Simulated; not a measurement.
# Molecular dynamics of CdWO4

Input file:

```yaml
accuracy: low
crystal:
  lattice:
    - [5.026, 0.0, 0.0]
    - [0.0, 5.867, 0.0]
    - [-0.130269, 0.0, 5.076329]
  atoms:
    - { symbol: Cd, position: [0.5, 0.698, 0.75] }
    - { symbol: Cd, position: [0.5, 0.302, 0.25] }
    - { symbol: W, position: [0.0, 0.8216, 0.25] }
    - { symbol: W, position: [0.0, 0.1784, 0.75] }
    - { symbol: O, position: [0.189, 0.099, 0.454] }
    - { symbol: O, position: [0.811, 0.099, 0.046] }
    - { symbol: O, position: [0.811, 0.901, 0.546] }
    - { symbol: O, position: [0.189, 0.901, 0.954] }
    - { symbol: O, position: [0.25, 0.64, 0.393] }
    - { symbol: O, position: [0.75, 0.64, 0.107] }
    - { symbol: O, position: [0.75, 0.36, 0.607] }
    - { symbol: O, position: [0.25, 0.36, 0.893] }
basis:
  ecutwfc: 420.0
kpoints:
  mp_grid: { grid: [3, 2, 3] }
hamiltonian:
  xc: pbe
  dispersion: d3bj
scf:
  occupations: { method: fermi_dirac, width: 0.3 }
  lower_state_search: "off"
md:
  timestep: 1
  n_steps: 220
  ensemble: nvt_langevin
  temperature: 300.0
  initial_velocities: maxwell_boltzmann
  seed: 102201
  friction: 0.02
  temperature_schedule: [{ n_steps: 220, end_temperature: 3500.0 }]
```

Run as:

```bash
$ dft run input.yaml --threads 1 --pin off --max-ram 3072MiB --backend cpu --events-out ev --progress --plain --runs-dir out
```

It starts from an unrelaxed structure (largest force component 1.61 eV/Å).

Output, in part (step lines):

```
md step     0: t =     0.00 fs  T =   275.0 K (target 300.0 K)  F+E_penalty+E_count = -41822.77827991 eV  E_kin = 0.426558 eV  (8 SCF iters)
[... lines left out ...]
```

The steps, from the saved trajectory:

```tsv
time (fs)	T (K)	potential energy less start (eV)
0.0	275	0.000
7.0	353	-0.080
14.0	412	-0.126
21.0	288	-0.006
28.0	311	0.058
35.0	351	0.031
42.0	393	0.032
49.0	506	0.203
56.0	518	0.292
63.0	617	0.316
70.0	697	0.754
77.0	787	1.060
84.0	996	0.892
91.0	903	1.312
98.0	795	1.602
105.0	1305	1.449
112.0	1076	1.759
119.0	1244	1.713
126.0	2152	1.467
133.0	1862	1.616
140.0	1206	2.201
147.0	1284	2.703
154.0	1467	2.362
161.0	1772	2.455
168.0	2442	2.237
175.0	2159	1.992
182.0	2398	1.731
189.0	1601	2.865
196.0	2424	2.645
203.0	2050	3.338
210.0	2246	3.010
217.0	3441	2.268
```

The run went to its last step. The schedule's set-point averaged 2700 K over the second half and the system 1912 K, so it lags behind the ramp. A run of 0.22 ps of so small a system gives no equilibrium averages. Limits of this set-up: coarse k mesh, low accuracy level.

Mean squared displacements from the first frame to the last, about the centre of mass: Cd 0.04 Å², W 0.03 Å², O 0.09 Å².

Last frame:

```xyz
12
Lattice="5.0260 0.0000 0.0000 0.0000 5.8670 0.0000 -0.1303 0.0000 5.0763" Properties=species:S:1:pos:R:3
Cd 2.507 4.198 3.776
Cd 2.271 1.703 1.230
W 0.137 4.709 1.163
W -0.240 1.057 3.780
O 1.168 0.299 2.372
O 4.194 0.531 0.451
O 4.100 5.372 2.586
O 1.156 5.414 4.849
O 1.338 3.765 1.942
O 4.026 3.481 0.441
O 3.900 2.227 2.766
O 1.210 2.252 4.349
```

Time of the run: 20 min on 1 thread of AMD EPYC 9R14 (Zen 4), on a shared host, peak memory 0.51 GiB.
